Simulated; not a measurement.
Debugging an equation of state with a fit of Bi2Te3, space group R3m (unnamed code through its Python package).

The script, `eos_bi2te3.py`:
```python
# -*- coding: utf-8 -*-
"""Energy against volume for Bi2Te3, with a fit."""

import warnings

import dft
from ase.eos import EquationOfState
from ase.units import GPa
import numpy as np

vectors0 = np.array([
    [2.2085, 1.275078, 9.946667],
    [-2.2085, 1.275078, 9.946667],
    [0.0, -2.550156, 9.946667],
])
sites = [
    ("Bi", (0.188, 0.188, 0.188)),
    ("Bi", (0.598, 0.598, 0.598)),
    ("Te", (0.389, 0.389, 0.389)),
    ("Te", (0.8, 0.8, 0.8)),
    ("Te", (0.0, 0.0, 0.0)),
]


def build(cell):
    crystal = dft.Crystal(lattice=dft.Lattice.of(cell))
    for symbol, position in sites:
        crystal = crystal.atom(symbol, position)
    return crystal

warnings.simplefilter("ignore", dft.DeckWarning)

# scale the volume, keep shape and fractions
volumes, energies, pressures = [], [], []
for scale in np.linspace(0.92, 1.08, 7):
    cell = vectors0 * scale ** (1 / 3)
    base = (
        build(cell).calculation()
        .functional(dft.Functional.LDA)
        .basis(530, xc_grid=3)
        .accuracy("low")
        .occupations("fixed")
        .scf(tolerance=1e-09, lower_state_search="light")
        .kpoints(5, 5, 5)
        .stress()
    )
    data = base.run(threads=1).report
    volumes.append(abs(np.linalg.det(cell)) / len(sites))
    energies.append(data["free_energy_ev"] / len(sites))
    pressures.append(np.trace(data["stress_gpa"]) / 3)
    print(f"V = {volumes[-1]:8.4f} A^3/atom  F = {energies[-1]:.5f} eV/atom  P = {pressures[-1]:8.3f} GPa")

eos = EquationOfState(volumes, energies, eos="sj")
v0, e0, bulk = eos.fit()
print(f"V0 = {v0:.4f} A^3/atom, E0 = {e0:.5f} eV/atom, B = {bulk / GPa:.1f} GPa")
eos.plot("eos.png")
```

`python eos_bi2te3.py` gives:
```text
RunWarning: iter 2: σ=0 fill of 39 bands saw a band overlap (occupied 10.5244 eV > unoccupied 10.5158 eV) — on an unconverged iterate often a transient of an unconverged empty band; one that stands [...]
RunWarning: the bands overlap at the fill by count (39 filled at each k-point of a channel): the highest filled level, 10.546157 eV at k-index 1, stands 0.0099 eV over the lowest empty one, 10.536226 [...]
V =  30.9229 A^3/atom  F = -8930.59630 eV/atom  P =    2.770 GPa
V =  31.8193 A^3/atom  F = -8930.60653 eV/atom  P =    0.932 GPa
V =  32.7156 A^3/atom  F = -8930.60723 eV/atom  P =   -0.640 GPa
V =  33.6119 A^3/atom  F = -8930.59979 eV/atom  P =   -1.985 GPa
V =  34.5082 A^3/atom  F = -8930.58539 eV/atom  P =   -3.133 GPa
V =  35.4045 A^3/atom  F = -8930.56504 eV/atom  P =   -4.113 GPa
V =  36.3008 A^3/atom  F = -8930.53964 eV/atom  P =   -4.947 GPa
V0 = 32.3336 A^3/atom, E0 = -8930.60800 eV/atom, B = 56.0 GPa
```
(Warnings from the package without file and line, shortened, repeats left out.)

No error stopped it. What is wrong with the input all the same?

The fault: fixed occupations, though the bands overlap at this level of theory. Mended:

The script, `eos_bi2te3.py`:
```python
# -*- coding: utf-8 -*-
"""Energy against volume for Bi2Te3, with a fit."""

import warnings

import dft
from ase.eos import EquationOfState
from ase.units import GPa
import numpy as np

vectors0 = np.array([
    [2.2085, 1.275078, 9.946667],
    [-2.2085, 1.275078, 9.946667],
    [0.0, -2.550156, 9.946667],
])
sites = [
    ("Bi", (0.188, 0.188, 0.188)),
    ("Bi", (0.598, 0.598, 0.598)),
    ("Te", (0.389, 0.389, 0.389)),
    ("Te", (0.8, 0.8, 0.8)),
    ("Te", (0.0, 0.0, 0.0)),
]


def build(cell):
    crystal = dft.Crystal(lattice=dft.Lattice.of(cell))
    for symbol, position in sites:
        crystal = crystal.atom(symbol, position)
    return crystal

warnings.simplefilter("ignore", dft.DeckWarning)

# scale the volume, keep shape and fractions
volumes, energies, pressures = [], [], []
for scale in np.linspace(0.92, 1.08, 7):
    cell = vectors0 * scale ** (1 / 3)
    base = (
        build(cell).calculation()
        .functional(dft.Functional.LDA)
        .basis(530, xc_grid=3)
        .accuracy("low")
        .occupations("fermi_dirac", width=0.1)
        .scf(tolerance=1e-09, lower_state_search="light")
        .kpoints(5, 5, 5)
        .stress()
    )
    data = base.run(threads=1).report
    volumes.append(abs(np.linalg.det(cell)) / len(sites))
    energies.append(data["free_energy_ev"] / len(sites))
    pressures.append(np.trace(data["stress_gpa"]) / 3)
    print(f"V = {volumes[-1]:8.4f} A^3/atom  F = {energies[-1]:.5f} eV/atom  P = {pressures[-1]:8.3f} GPa")

eos = EquationOfState(volumes, energies, eos="sj")
v0, e0, bulk = eos.fit()
print(f"V0 = {v0:.4f} A^3/atom, E0 = {e0:.5f} eV/atom, B = {bulk / GPa:.1f} GPa")
eos.plot("eos.png")
```

The mended script runs so:

Running `python eos_bi2te3.py` prints:
```text
V =  30.9229 A^3/atom  F = -8930.60077 eV/atom  P =    2.822 GPa
V =  31.8193 A^3/atom  F = -8930.61133 eV/atom  P =    1.000 GPa
V =  32.7156 A^3/atom  F = -8930.61245 eV/atom  P =   -0.559 GPa
V =  33.6119 A^3/atom  F = -8930.60550 eV/atom  P =   -1.891 GPa
V =  34.5082 A^3/atom  F = -8930.59165 eV/atom  P =   -3.029 GPa
V =  35.4045 A^3/atom  F = -8930.57192 eV/atom  P =   -4.000 GPa
V =  36.3008 A^3/atom  F = -8930.54716 eV/atom  P =   -4.828 GPa
V0 = 32.3781 A^3/atom, E0 = -8930.61304 eV/atom, B = 55.2 GPa
```

Reading the output:
- The settings weren't tested for convergence.
- Shape and fractional positions are held along the curve, so the bulk modulus is an upper value where they are free to relax.
- For a metal this k-point mesh is coarse: on a finer one energies can move by several to tens of meV an atom and pressures by half a GPa or more, differences at one mesh by less.
- The program warned that this SCF threshold is loose for forces or stresses.
- Pressure is positive in compression.
- Spin-orbit coupling, which matters for elements this heavy, is left out.
- The starting cell is as deposited in a crystallographic database; the results hold for this polymorph, which needn't be the stable one.
- The script silences the warnings on its input, which a real study should read.
- Wall time of the script: 2.5 min on 1 thread of Arm Neoverse V1, with other jobs on the host, peak memory 0.57 GiB.
